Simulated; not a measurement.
# Ta2H: candidate structures

Aim: relax 2 candidate structures of Ta2H by the same steps and rank them by energy.

Program: an electronic-structure code. Level of theory: DFT PBE, scalar-relativistic, plane waves, PAW. These are calculated values, not measurements.

## (1) The starting structure

The structure is orthorhombic, space group C222 (No. 21). Conventional cell: a = 3.441 Å, b = 4.743 Å, c = 4.759 Å, α = 90.00°, β = 90.00°, γ = 90.00°. Around Ta (site symmetry 2) lie 2 H at 1.93 Å. H (site symmetry 222) is surrounded by 4 Ta at 1.93 Å.

Coordinates:

```cif
data_structure
_symmetry_space_group_name_H-M 'P 1'
_symmetry_Int_Tables_number 1
_cell_length_a 2.9298
_cell_length_b 2.9298
_cell_length_c 4.7586
_cell_angle_alpha 90.000
_cell_angle_beta 90.000
_cell_angle_gamma 108.078
_cell_volume 38.83
loop_
_atom_site_label
_atom_site_type_symbol
_atom_site_fract_x
_atom_site_fract_y
_atom_site_fract_z
_atom_site_occupancy
Ta1 Ta 0.00000 0.50000 0.26457 1
Ta2 Ta 0.50000 0.00000 0.73543 1
H1 H 0.00000 0.00000 0.00000 1
```

This is candidate A: structure listed in a database for this formula (C222, No. 21).

## (2) Probe: one point at the start (candidate A)

Contents of input.yaml:

```yaml
crystal:
  lattice:
    - [1.7204951073, -2.3714690318, 0.0]
    - [1.7204951073, 2.3714690318, 0.0]
    - [0.0, 0.0, 4.75856939]
  atoms:
    - { symbol: Ta, position: [0.0, 0.5, 0.26456977] }
    - { symbol: Ta, position: [0.5, 0.0, 0.73543023] }
    - { symbol: H, position: [0.0, 0.0, 0.0] }
basis:
  ecutwfc: 420
kpoints:
  mp_grid: { grid: [6, 6, 4] }
hamiltonian:
  xc: pbe
scf:
  occupations: { method: gaussian, width: 0.1 }
  lower_state_search: "off"
output:
  forces: true
  stress: true
  eigenvalues: true
```

Launch:

```sh
$ dft run input.yaml --threads 1 --pin off --max-ram 2560MiB --backend cpu --events-out ev --progress --plain --runs-dir out
```

The log of the run, shortened:

```text
Warning: RAYON_NUM_THREADS=1 ignored (pool sized by the plan → 1); use --threads N
[...]
Pseudopotentials: kind: paw
Pseudopotential: Ta, paw, valence charge 13, recommended cutoff 420 eV (normal), Ta.paw
Pseudopotential: H, paw, valence charge 1, recommended cutoff 420 eV (normal), H.paw
Functional definition: PBE
[...]
Crystal: 3 atoms, lattice volume = 38.831 Å³
Basis set: ecut = 420 eV, 761 PW (Γ), exchange–correlation on 40×40×64 points (8 copies of the dense FFT grid, shifted against one another)
Bands: 18, of which v1, the nominal top of the filled ones, is band 14 counted from 1 (13 counted from 0)
Symmetry: 4 space group operations
Space group: C222 (ITA 21), of the structure as read, at distance tolerance 3.4e-5 Å
[...]
Free energy (F): -19880.834218 eV
[...]
E sigma→0 (E₀):  -19880.828797 eV
Entropy (-TS):   -0.010843 eV (-3.614 meV/atom)
Fermi energy:    17.603922 eV
[...]
--- Forces (eV/Å), atoms counted from 1 ---
  atom   1  Ta     0.00000000    -0.00000000    -0.03442075
  atom   2  Ta     0.00000000     0.00000000     0.03442075
  atom   3  H      0.00000000     0.00000000     0.00000000
[...]
--- Stress (GPa, compression-positive) ---
        0.483848       0.000000       0.000000
        0.000000       3.061640       0.000000
        0.000000       0.000000       3.510648
  P = ⅓ Tr σ = 2.3520 GPa (23.520 kbar)
--- Band table (eV; the first three rows and the last of 39) ---
  k-point 0: bands = ["-49.6763", "-49.5822", "-16.7373", "-16.0563", "-15.7569", "-15.7515", "-15.7211", "-15.6936", "7.9973", "13.2843", "14.5905", "17.0767", "17.9143", "17.9841", "18.5525", "20.7044", "21.2962", "21.4220"]
[...]
```

It took 1.2 s on 1 thread of Intel Xeon 6975P-C (Granite Rapids), shared host; peak memory 0.33 GiB.

From the probe: pressure 2.4 GPa, largest force 0.03 eV/Å, gap on this mesh none (metal). By this gap the next run takes a mesh of 16×16×10.

## (3) Relaxing cell and atoms (candidate A)

Changes to input.yaml since step 2:

```diff
@@ -12,3 +12,3 @@
 kpoints:
-  mp_grid: { grid: [6, 6, 4] }
+  mp_grid: { grid: [16, 16, 10] }
 hamiltonian:
@@ -17,3 +17,2 @@
   occupations: { method: gaussian, width: 0.1 }
-  lower_state_search: "off"
 output:
@@ -22 +21,6 @@
   eigenvalues: true
+relax:
+  adjacent_minimum: "off"
+  f_tol: 0.01
+  max_steps: 80
+  cell: { stress_tol: 0.05 }
```

Launch:

```sh
$ dft run input.yaml --threads 1 --pin off --max-ram 2560MiB --backend cpu --events-out ev --progress --plain --runs-dir out
```

The log of the run:

```text
Warning: RAYON_NUM_THREADS=1 ignored (pool sized by the plan → 1); use --threads N
Engine: dft, x86_64-unknown-linux-gnu
[... 4 set-up lines as earlier in the session ...]
  parameter kappa = 0.804
  parameter beta = 0.06672455060314922
  exchange = pbe_x(kappa = kappa, mu = beta*pi^2/3)
  correlation = pbe_c(beta = beta)
Crystal: 3 atoms, lattice volume = 38.831 Å³
Basis set: ecut = 420 eV, 761 PW (Γ), exchange–correlation on 40×40×64 points (8 copies of the dense FFT grid, shifted against one another)
Bands: 18, of which v1, the nominal top of the filled ones, is band 14 counted from 1 (13 counted from 0)
[... 2 set-up lines as earlier in the session ...]
k-points: 438 of 2560 (time reversal used)
Non-local potential: Ta, projectors of the file, l = 0: 3, l = 1: 2, l = 2: 2, l = 3: 1
Non-local potential: H, projectors of the file, l = 0: 2, l = 1: 1
PAW form: soft (Blöchl's): semilocal exchange-correlation on the pseudo side does not see the compensation charge
PAW one-centre angular grid: Ta, 590 points (default); XC on 64 Gauss nodes
PAW one-centre angular grid: H, 110 points (default); XC on 64 Gauss nodes
Initial density: superposition of atomic densities (neutral atoms: chi_scale 0, normalization atom), corrected by the library's trained network
Initial wavefunctions: pseudopotential atomic-orbital guess
Functional: x = pbe(κ = 0.804, μ = 0.2195149727645171), c = pbe(β = 0.06672455060314922)
SCF iter   1: F=—  HF=-19880.841531 eV  |F-HF|=—  |Δ(HF+E_count)|=         —  Δρ=3.53e-3  dr2=4.68e-3  ethr=1.77e-3  ⟨swp⟩=5.3  Hψ=34605  notcnv=0
preconditioner: auto → none  [metal: Δε(μ)=0.013 eV  Ē_g=5.870 eV  σ=0.100 eV  W_gap=0.07  n_scr=6 (ndim 8)  ℏωp=19.8 eV  f_vac=0.000  D(μ)=1.53/eV (n_scr^D=18)  sad-step TF]
SCF iter   2: F=—  HF=-19880.841538 eV  |F-HF|=—  |Δ(HF+E_count)|=   6.53e-6  Δρ=2.12e-3  dr2=1.73e-3  ethr=1.74e-5  ⟨swp⟩=1.6  Hψ=13070  notcnv=0
SCF iter   3: F=—  HF=-19880.841385 eV  |F-HF|=—  |Δ(HF+E_count)|=   1.53e-4  Δρ=3.72e-4  dr2=3.67e-5  ethr=6.41e-6  ⟨swp⟩=2.2  Hψ=10613  notcnv=0
SCF iter   4: F=—  HF=-19880.841382 eV  |F-HF|=—  |Δ(HF+E_count)|=   2.37e-6  Δρ=1.10e-4  dr2=2.15e-6  ethr=1.36e-7  ⟨swp⟩=2.0  Hψ=12880  notcnv=0
SCF iter   5: F=—  HF=-19880.841383 eV  |F-HF|=—  |Δ(HF+E_count)|=   7.58e-7  Δρ=3.26e-5  dr2=1.61e-6  ethr=7.95e-9  ⟨swp⟩=2.0  Hψ=12787  notcnv=0
SCF iter   6: F=-19880.841383 eV  HF=-19880.841383 eV  |F-HF|=5.26e-8  |Δ(HF+E_count)|=   3.90e-7  Δρ=1.00e-5  dr2=7.70e-8  ethr=3.70e-10  ⟨swp⟩=3.9  Hψ=32624  notcnv=0
SCF 1 converged in 6 iterations: F = -19880.841383 eV  dr2 = 7.70e-8
relax step   1: F+E_penalty+E_count = -19880.84138270 eV  Δ(F+E_penalty+E_count) = +0.000e0 eV  max|allowed force component| = 2.322e-2 eV/Å  Δτ_max = 0.0000 Å  P = +2.132 GPa  Ω = 38.831 Å³  (6 SCF iters, dr2 threshold 1.00e-7 eV, accepted)
Crystal: 3 atoms, lattice volume = 40.278 Å³
Basis set: ecut = 420 eV, 773 PW (Γ), exchange–correlation on 40×40×64 points (8 copies of the dense FFT grid, shifted against one another)
Initial density: handed on by an earlier stage of this run
Initial wavefunctions: those handed on with the density
iter 1 solved again at ethr=3.28e-5 eV; its pass at ethr=3.10e-3 eV (dr2=8.85e-3 eV) is discarded
SCF iter   1: F=—  HF=-19880.819980 eV  |F-HF|=—  |Δ(HF+E_count)|=         —  Δρ=4.13e-3  dr2=8.79e-3  ethr=3.28e-5  ⟨swp⟩=1.0  Hψ=51151  notcnv=0
preconditioner: auto → none  [metal: Δε(μ)=0.008 eV  Ē_g=5.675 eV  σ=0.100 eV  W_gap=0.04  n_scr=6 (ndim 8)  ℏωp=19.4 eV  f_vac=0.000  D(μ)=1.59/eV (n_scr^D=18)]
SCF iter   2: F=—  HF=-19880.818722 eV  |F-HF|=—  |Δ(HF+E_count)|=   1.26e-3  Δρ=2.07e-3  dr2=3.06e-3  ethr=3.26e-5  ⟨swp⟩=2.1  Hψ=10851  notcnv=0
SCF iter   3: F=—  HF=-19880.818099 eV  |F-HF|=—  |Δ(HF+E_count)|=   6.24e-4  Δρ=1.13e-3  dr2=3.72e-4  ethr=1.13e-5  ⟨swp⟩=2.1  Hψ=10719  notcnv=0
SCF iter   4: F=—  HF=-19880.818080 eV  |F-HF|=—  |Δ(HF+E_count)|=   1.82e-5  Δρ=3.66e-4  dr2=2.80e-5  ethr=1.38e-6  ⟨swp⟩=2.2  Hψ=9888  notcnv=0
SCF iter   5: F=—  HF=-19880.818117 eV  |F-HF|=—  |Δ(HF+E_count)|=   3.67e-5  Δρ=5.69e-5  dr2=5.98e-7  ethr=1.04e-7  ⟨swp⟩=2.0  Hψ=10092  notcnv=0
SCF iter   6: F=-19880.818117 eV  HF=-19880.818117 eV  |F-HF|=2.96e-9  |Δ(HF+E_count)|=   2.02e-7  Δρ=5.93e-6  dr2=4.30e-9  ethr=1.11e-9  ⟨swp⟩=5.3  Hψ=34327  notcnv=0
SCF 2 converged in 6 iterations: F = -19880.818117 eV  dr2 = 4.30e-9
relax step   2: F+E_penalty+E_count = -19880.81811736 eV  Δ(F+E_penalty+E_count) = +2.327e-2 eV  max|allowed force component| = 2.516e-1 eV/Å  Δτ_max = 0.0141 Å  P = -5.628 GPa  Ω = 40.278 Å³  energy of the carried Pulay correction = -1.049e-3 eV  (6 SCF iters, dr2 threshold 3.00e-7 eV, rejected (line search))
Crystal: 3 atoms, lattice volume = 39.170 Å³
Basis set: ecut = 420 eV, 763 PW (Γ), exchange–correlation on 40×40×64 points (8 copies of the dense FFT grid, shifted against one another)
iter 1 solved again at ethr=1.79e-5 eV; its pass at ethr=3.10e-3 eV (dr2=4.82e-3 eV) is discarded
SCF iter   1: F=—  HF=-19880.846510 eV  |F-HF|=—  |Δ(HF+E_count)|=         —  Δρ=2.75e-3  dr2=4.91e-3  ethr=1.79e-5  ⟨swp⟩=1.0  Hψ=47978  notcnv=0
preconditioner: auto → none  [metal: Δε(μ)=0.002 eV  Ē_g=5.823 eV  σ=0.100 eV  W_gap=0.01  n_scr=6 (ndim 8)  ℏωp=19.7 eV  f_vac=0.000  D(μ)=1.46/eV (n_scr^D=6)]
SCF iter   2: F=—  HF=-19880.845799 eV  |F-HF|=—  |Δ(HF+E_count)|=   7.11e-4  Δρ=1.43e-3  dr2=1.81e-3  ethr=1.79e-5  ⟨swp⟩=2.1  Hψ=11334  notcnv=0
SCF iter   3: F=—  HF=-19880.845380 eV  |F-HF|=—  |Δ(HF+E_count)|=   4.18e-4  Δρ=7.56e-4  dr2=1.36e-4  ethr=6.72e-6  ⟨swp⟩=2.0  Hψ=10531  notcnv=0
SCF iter   4: F=—  HF=-19880.845379 eV  |F-HF|=—  |Δ(HF+E_count)|=   1.84e-6  Δρ=1.80e-4  dr2=5.01e-6  ethr=5.04e-7  ⟨swp⟩=2.2  Hψ=10085  notcnv=0
SCF iter   5: F=—  HF=-19880.845400 eV  |F-HF|=—  |Δ(HF+E_count)|=   2.13e-5  Δρ=2.52e-5  dr2=8.14e-8  ethr=1.86e-8  ⟨swp⟩=2.2  Hψ=12438  notcnv=0
SCF iter   6: F=—  HF=-19880.845400 eV  |F-HF|=—  |Δ(HF+E_count)|=   1.76e-8  Δρ=2.33e-6  dr2=7.38e-10  ethr=3.01e-10  ⟨swp⟩=2.0  Hψ=12929  notcnv=0
SCF iter   7: F=-19880.845400 eV  HF=-19880.845400 eV  |F-HF|=1.46e-11  |Δ(HF+E_count)|=  3.82e-10  Δρ=3.93e-7  dr2=1.96e-11  ethr=1.00e-12  ⟨swp⟩=4.4  Hψ=39024  notcnv=0
SCF 3 converged in 7 iterations: F = -19880.845400 eV  dr2 = 1.96e-11
relax step   3: F+E_penalty+E_count = -19880.84539986 eV  Δ(F+E_penalty+E_count) = -4.017e-3 eV  max|allowed force component| = 2.895e-2 eV/Å  Δτ_max = 0.0027 Å  P = +0.031 GPa  Ω = 39.170 Å³  energy of the carried Pulay correction = -2.491e-4 eV  (7 SCF iters, accepted)
Crystal: 3 atoms, lattice volume = 39.196 Å³
iter 1 solved again at ethr=1.53e-7 eV; its pass at ethr=3.10e-3 eV (dr2=4.14e-5 eV) is discarded
SCF iter   1: F=—  HF=-19880.845468 eV  |F-HF|=—  |Δ(HF+E_count)|=         —  Δρ=2.78e-4  dr2=3.65e-5  ethr=1.53e-7  ⟨swp⟩=2.2  Hψ=47299  notcnv=0
preconditioner: auto → none  [metal: Δε(μ)=0.013 eV  Ē_g=5.818 eV  σ=0.100 eV  W_gap=0.08  n_scr=6 (ndim 8)  ℏωp=19.7 eV  f_vac=0.000  D(μ)=1.48/eV (n_scr^D=14)]
SCF iter   2: F=—  HF=-19880.845484 eV  |F-HF|=—  |Δ(HF+E_count)|=   1.63e-5  Δρ=1.48e-4  dr2=1.43e-5  ethr=1.35e-7  ⟨swp⟩=2.1  Hψ=11336  notcnv=0
SCF iter   3: F=—  HF=-19880.845481 eV  |F-HF|=—  |Δ(HF+E_count)|=   2.91e-6  Δρ=8.96e-5  dr2=1.62e-6  ethr=5.29e-8  ⟨swp⟩=2.1  Hψ=10811  notcnv=0
iter 4 did not close the SCF: its close was put off for the readings that it lacked (scf_convergence_deferred on its scf_iter line)
SCF iter   4: F=-19880.845481 eV  HF=-19880.845481 eV  |F-HF|=5.79e-9  |Δ(HF+E_count)|=   2.78e-8  Δρ=1.87e-5  dr2=5.78e-8  ethr=6.02e-9  ⟨swp⟩=1.7  Hψ=9322  notcnv=0
iter 5 did not close the SCF: its close was put off for the readings that it lacked (scf_convergence_deferred on its scf_iter line)
SCF iter   5: F=-19880.845481 eV  HF=-19880.845481 eV  |F-HF|=1.27e-10  |Δ(HF+E_count)|=   9.94e-9  Δρ=1.94e-6  dr2=5.89e-10  ethr=2.14e-10  ⟨swp⟩=1.4  Hψ=8755  notcnv=0
SCF iter   6: F=-19880.845481 eV  HF=-19880.845481 eV  |F-HF|=3.64e-12  |Δ(HF+E_count)|=  3.13e-10  Δρ=2.36e-7  dr2=6.46e-12  ethr=2.18e-12  ⟨swp⟩=1.0  Hψ=23798  notcnv=0
SCF 4 converged in 6 iterations: F = -19880.845481 eV  dr2 = 6.46e-12
relax step   4: F+E_penalty+E_count = -19880.84548135 eV  Δ(F+E_penalty+E_count) = -8.149e-5 eV  max|allowed force component| = 1.026e-2 eV/Å  Δτ_max = 0.0011 Å  P = -0.052 GPa  Ω = 39.196 Å³  energy of the carried Pulay correction = -2.687e-4 eV  (6 SCF iters, dr2 threshold 1.46e-7 eV, accepted)
Crystal: 3 atoms, lattice volume = 39.184 Å³
iter 1 solved again at ethr=4.22e-8 eV; its pass at ethr=3.10e-3 eV (dr2=1.14e-5 eV) is discarded
SCF iter   1: F=—  HF=-19880.845481 eV  |F-HF|=—  |Δ(HF+E_count)|=         —  Δρ=1.19e-4  dr2=1.22e-5  ethr=4.22e-8  ⟨swp⟩=2.0  Hψ=46792  notcnv=0
preconditioner: auto → none  [metal: Δε(μ)=0.012 eV  Ē_g=5.819 eV  σ=0.100 eV  W_gap=0.07  n_scr=6 (ndim 8)  ℏωp=19.7 eV  f_vac=0.000  D(μ)=1.48/eV (n_scr^D=14)]
SCF iter   2: F=—  HF=-19880.845499 eV  |F-HF|=—  |Δ(HF+E_count)|=   1.85e-5  Δρ=6.11e-5  dr2=4.84e-6  ethr=4.22e-8  ⟨swp⟩=2.1  Hψ=11686  notcnv=0
SCF iter   3: F=—  HF=-19880.845498 eV  |F-HF|=—  |Δ(HF+E_count)|=   1.21e-6  Δρ=2.93e-5  dr2=1.76e-7  ethr=1.79e-8  ⟨swp⟩=2.1  Hψ=10685  notcnv=0
iter 4 did not close the SCF: its close was put off for the readings that it lacked (scf_convergence_deferred on its scf_iter line)
SCF iter   4: F=-19880.845498 eV  HF=-19880.845498 eV  |F-HF|=1.87e-9  |Δ(HF+E_count)|=   1.16e-8  Δρ=7.04e-6  dr2=6.32e-9  ethr=6.52e-10  ⟨swp⟩=2.5  Hψ=11162  notcnv=0
iter 5 did not close the SCF: its close was put off for the readings that it lacked (scf_convergence_deferred on its scf_iter line)
SCF iter   5: F=-19880.845498 eV  HF=-19880.845498 eV  |F-HF|=2.18e-11  |Δ(HF+E_count)|=   2.26e-9  Δρ=4.20e-7  dr2=2.44e-11  ethr=2.34e-11  ⟨swp⟩=1.4  Hψ=9540  notcnv=0
SCF iter   6: F=-19880.845498 eV  HF=-19880.845498 eV  |F-HF|=0.00e0  |Δ(HF+E_count)|=  2.18e-11  Δρ=5.46e-8  dr2=3.13e-13  ethr=1.00e-12  ⟨swp⟩=1.7  Hψ=19171  notcnv=0
SCF 5 converged in 6 iterations: F = -19880.845498 eV  dr2 = 3.13e-13
relax step   5: F+E_penalty+E_count = -19880.84549815 eV  Δ(F+E_penalty+E_count) = -1.680e-5 eV  max|allowed force component| = 1.016e-3 eV/Å  Δτ_max = 0.0005 Å  P = +0.007 GPa  Ω = 39.184 Å³  energy of the carried Pulay correction = -2.598e-4 eV  (6 SCF iters, dr2 threshold 2.47e-8 eV, accepted)
Basis set: ecut = 420 eV, 763 PW (Γ), exchange–correlation on 40×40×72 points (8 copies of the dense FFT grid, shifted against one another)
Initial wavefunctions: pseudopotential atomic-orbital guess (no wavefunctions were taken with the density)
iter 1 solved again at ethr=1.01e-7 eV; its pass at ethr=3.10e-3 eV (dr2=2.74e-5 eV) is discarded
SCF iter   1: F=—  HF=-19880.845751 eV  |F-HF|=—  |Δ(HF+E_count)|=         —  Δρ=1.66e-4  dr2=2.62e-7  ethr=1.01e-7  ⟨swp⟩=3.1  Hψ=54949  notcnv=0
SCF iter   2: F=—  HF=-19880.845778 eV  |F-HF|=—  |Δ(HF+E_count)|=   2.72e-5  Δρ=8.31e-5  dr2=6.48e-8  ethr=9.72e-10  ⟨swp⟩=2.3  Hψ=10909  notcnv=0
SCF iter   3: F=—  HF=-19880.845783 eV  |F-HF|=—  |Δ(HF+E_count)|=   5.23e-6  Δρ=1.88e-6  dr2=4.90e-9  ethr=2.40e-10  ⟨swp⟩=2.5  Hψ=9382  notcnv=0
SCF iter   4: F=—  HF=-19880.845783 eV  |F-HF|=—  |Δ(HF+E_count)|=  7.93e-10  Δρ=6.25e-7  dr2=1.02e-10  ethr=1.82e-11  ⟨swp⟩=2.1  Hψ=10700  notcnv=0
iter 5 did not close the SCF: its close was put off for the readings that it lacked (scf_convergence_deferred on its scf_iter line)
SCF iter   5: F=-19880.845783 eV  HF=-19880.845783 eV  |F-HF|=7.28e-12  |Δ(HF+E_count)|=  9.09e-11  Δρ=1.57e-7  dr2=2.19e-12  ethr=1.00e-12  ⟨swp⟩=2.3  Hψ=10977  notcnv=0
SCF iter   6: F=-19880.845783 eV  HF=-19880.845783 eV  |F-HF|=0.00e0  |Δ(HF+E_count)|=  3.64e-12  Δρ=2.54e-8  dr2=6.00e-14  ethr=1.00e-12  ⟨swp⟩=4.1  Hψ=30735  notcnv=0
SCF 6 converged in 6 iterations: F = -19880.845783 eV  dr2 = 6.00e-14
relax step   6: F+E_penalty+E_count = -19880.84578310 eV  Δ(F+E_penalty+E_count) = -2.849e-4 eV  max|allowed force component| = 1.029e-3 eV/Å  Δτ_max = 0.0000 Å  P = +0.014 GPa  Ω = 39.184 Å³  stress off target by 4.29e-2 GPa  SCF on the basis re-selected at this cell (its energy is not comparable with the rows above)  (6 SCF iters)
basis re-selected at this cell: Δ(F+E_penalty+E_count) = -2.849e-4 eV, ΔP = +0.006 GPa vs the last step (what re-selecting the basis moved, of the pressure what is left beyond the Pulay correction that the steps carried, after the strain that the cell walked since its last selection, with what the two solves' SCF thresholds leave and, on support functions, any second-order correction that the steps lacked; it is no measure of the basis error at this ecutwfc). The dense FFT grid was sized anew with the basis: this SCF ran on 20×20×36 points, the steps before it on 20×20×32, so part of this shift can come from that change (see relax.cell in the input reference). This SCF's stress stands 4.29e-2 GPa from its target on what of the cell is left free (relax.cell.stress_tol is 5.00e-2 GPa) and its largest allowed force component is 1.03e-3 eV/Å (relax.f_tol is 1.00e-2 eV/Å): within both
SCF converged after 6 iterations
Free energy (F): -19880.845783 eV
Harris-Foulkes:  -19880.845783 eV  (|F-HF|=0.00e0)
Internal energy: -19880.838397 eV  (E = F + TS)
E sigma→0 (E₀):  -19880.842090 eV
Entropy (-TS):   -0.007386 eV (-2.462 meV/atom)
Fermi energy:    17.520484 eV
--- Per-component energies (eV) ---
  E_band       = -234.487780
  E_kinetic    = 745.980261
  E_local      = -1163.500907  (includes V_loc(G=0)·N_el)
  E_nonlocal   = 30.093313
  E_hartree    = 400.066499
  E_xc         = -446.474848
  E_vxc        = -420.490144  (∫ρ·V_xc dr)
  E_paw        = -16793.737876  (= ΣΔE_a)
  E_vpaw       = -226.702229  (= ΣTr[D̂ρ^β])
  E_aug_tail   = -0.001070  (compensation charges beyond the density's cutoff)
  E_ewald      = -2653.263768
  E_smearing   = -0.007386  (= −TS)
  E_closure    = -0.000000  (closes the sum)
  Σ components = -19880.845783   (vs F -19880.845783, Δ=0.00e0)
--- Forces (eV/Å), atoms counted from 1 ---
  atom   1  Ta     0.00000000     0.00000000    -0.00102941
  atom   2  Ta    -0.00000000     0.00000000     0.00102941
  atom   3  H      0.00000000     0.00000000     0.00000000
  max |Σ_I F_I| component: 3.47e-18 eV/Å
--- Stress (GPa, compression-positive) ---
        0.005613       0.000000       0.000000
        0.000000       0.042926       0.000000
        0.000000       0.000000      -0.007687
  P = ⅓ Tr σ = 0.0136 GPa (0.136 kbar)
--- Band table (eV; the first three rows and the last of 438) ---
  k-point 0: bands = ["-49.8775", "-49.7888", "-16.9123", "-16.2440", "-15.9627", "-15.9598", "-15.9356", "-15.9035", "7.8673", "13.1285", "14.4814", "16.8616", "17.8111", "17.8221", "18.2769", "20.5990", "20.9673", "21.1185"]
  k-point 1: bands = ["-49.8757", "-49.7906", "-16.8916", "-16.2375", "-15.9837", "-15.9642", "-15.9359", "-15.9084", "7.9515", "13.0404", "14.5438", "16.7373", "17.7694", "17.9086", "18.2761", "20.6030", "20.9512", "21.0574"]
  k-point 2: bands = ["-49.8706", "-49.7958", "-16.8315", "-16.2192", "-16.0521", "-15.9710", "-15.9369", "-15.9201", "8.1915", "12.7716", "14.7205", "16.5091", "17.5888", "18.1981", "18.2386", "20.6185", "20.7229", "21.0643"]
  k-point 437: bands = ["-49.7745", "-49.7458", "-16.7743", "-16.7103", "-16.4867", "-16.3857", "-16.3485", "-16.2048", "11.0487", "14.5495", "14.5863", "15.4922", "17.8436", "17.8714", "18.2775", "19.0612", "23.4233", "23.8271"]
--- Relaxed structure (5 steps of the walk, 4 accepted, 1 SCFs on fresh bases) ---
  F+E_penalty+E_count = -19880.84578310 eV   max|allowed force component| = 1.029e-3 eV/Å   (the final SCF, on the basis selected at the relaxed cell)
  cell:  # Å, volume = 39.1843 Å³
    - [1.7118332080532885, -2.3850048210129633, 0.0]
    - [1.7118332080532885, 2.3850048210129633, 0.0]
    - [0.0, 0.0, 4.798783538924173]
  atoms:
    - { symbol: Ta, position: [0.0, 0.5, 0.2643391342776902] }
    - { symbol: Ta, position: [0.5, 0.0, 0.7356608657223099] }
    - { symbol: H, position: [-9.32837073184914e-36, -9.32837073184914e-36, 0.0] }
```

It took 95 s on 1 thread of Intel Xeon 6975P-C (Granite Rapids), shared host; peak memory 0.62 GiB.

The steps of the relaxation:

| step | energy from step 1 (eV/cell) | largest force component (eV/Å) | pressure (GPa) | volume (Å³) |
| --- | --- | --- | --- | --- |
| 1 | 0.0000 | 0.0232 | 2.13 | 38.83 |
| 2 | 0.0233 | 0.2516 | -5.63 | 40.28 |
| 3 | -0.0040 | 0.0289 | 0.03 | 39.17 |
| 4 | -0.0041 | 0.0103 | -0.05 | 39.20 |
| 5 | -0.0041 | 0.0010 | 0.01 | 39.18 |
| 6 | -0.0044 | 0.0010 | 0.01 | 39.18 |

Step 1 is the start. Step 6 repeats the geometry before it on a plane-wave basis chosen anew for that cell, so its energy need not be comparable with the rows above. Step 2 was tried and not accepted.

Lengths and angles in the start's conventional setting:

|  | before | after | change |
| --- | --- | --- | --- |
| a (Å) | 3.441 | 3.424 | -0.5 % |
| b (Å) | 4.743 | 4.770 | +0.6 % |
| c (Å) | 4.759 | 4.799 | +0.8 % |
| volume (Å³/atom) | 12.94 | 13.06 | +0.9 % |
| shortest distance (Å) | 1.932 | 1.940 | +0.4 % |
| space group (0.01 Å) | C222 | C222 | same |

The run keeps the 4 symmetry operations of the start, so it could not have lowered the symmetry.

[end of part 1 of 3]
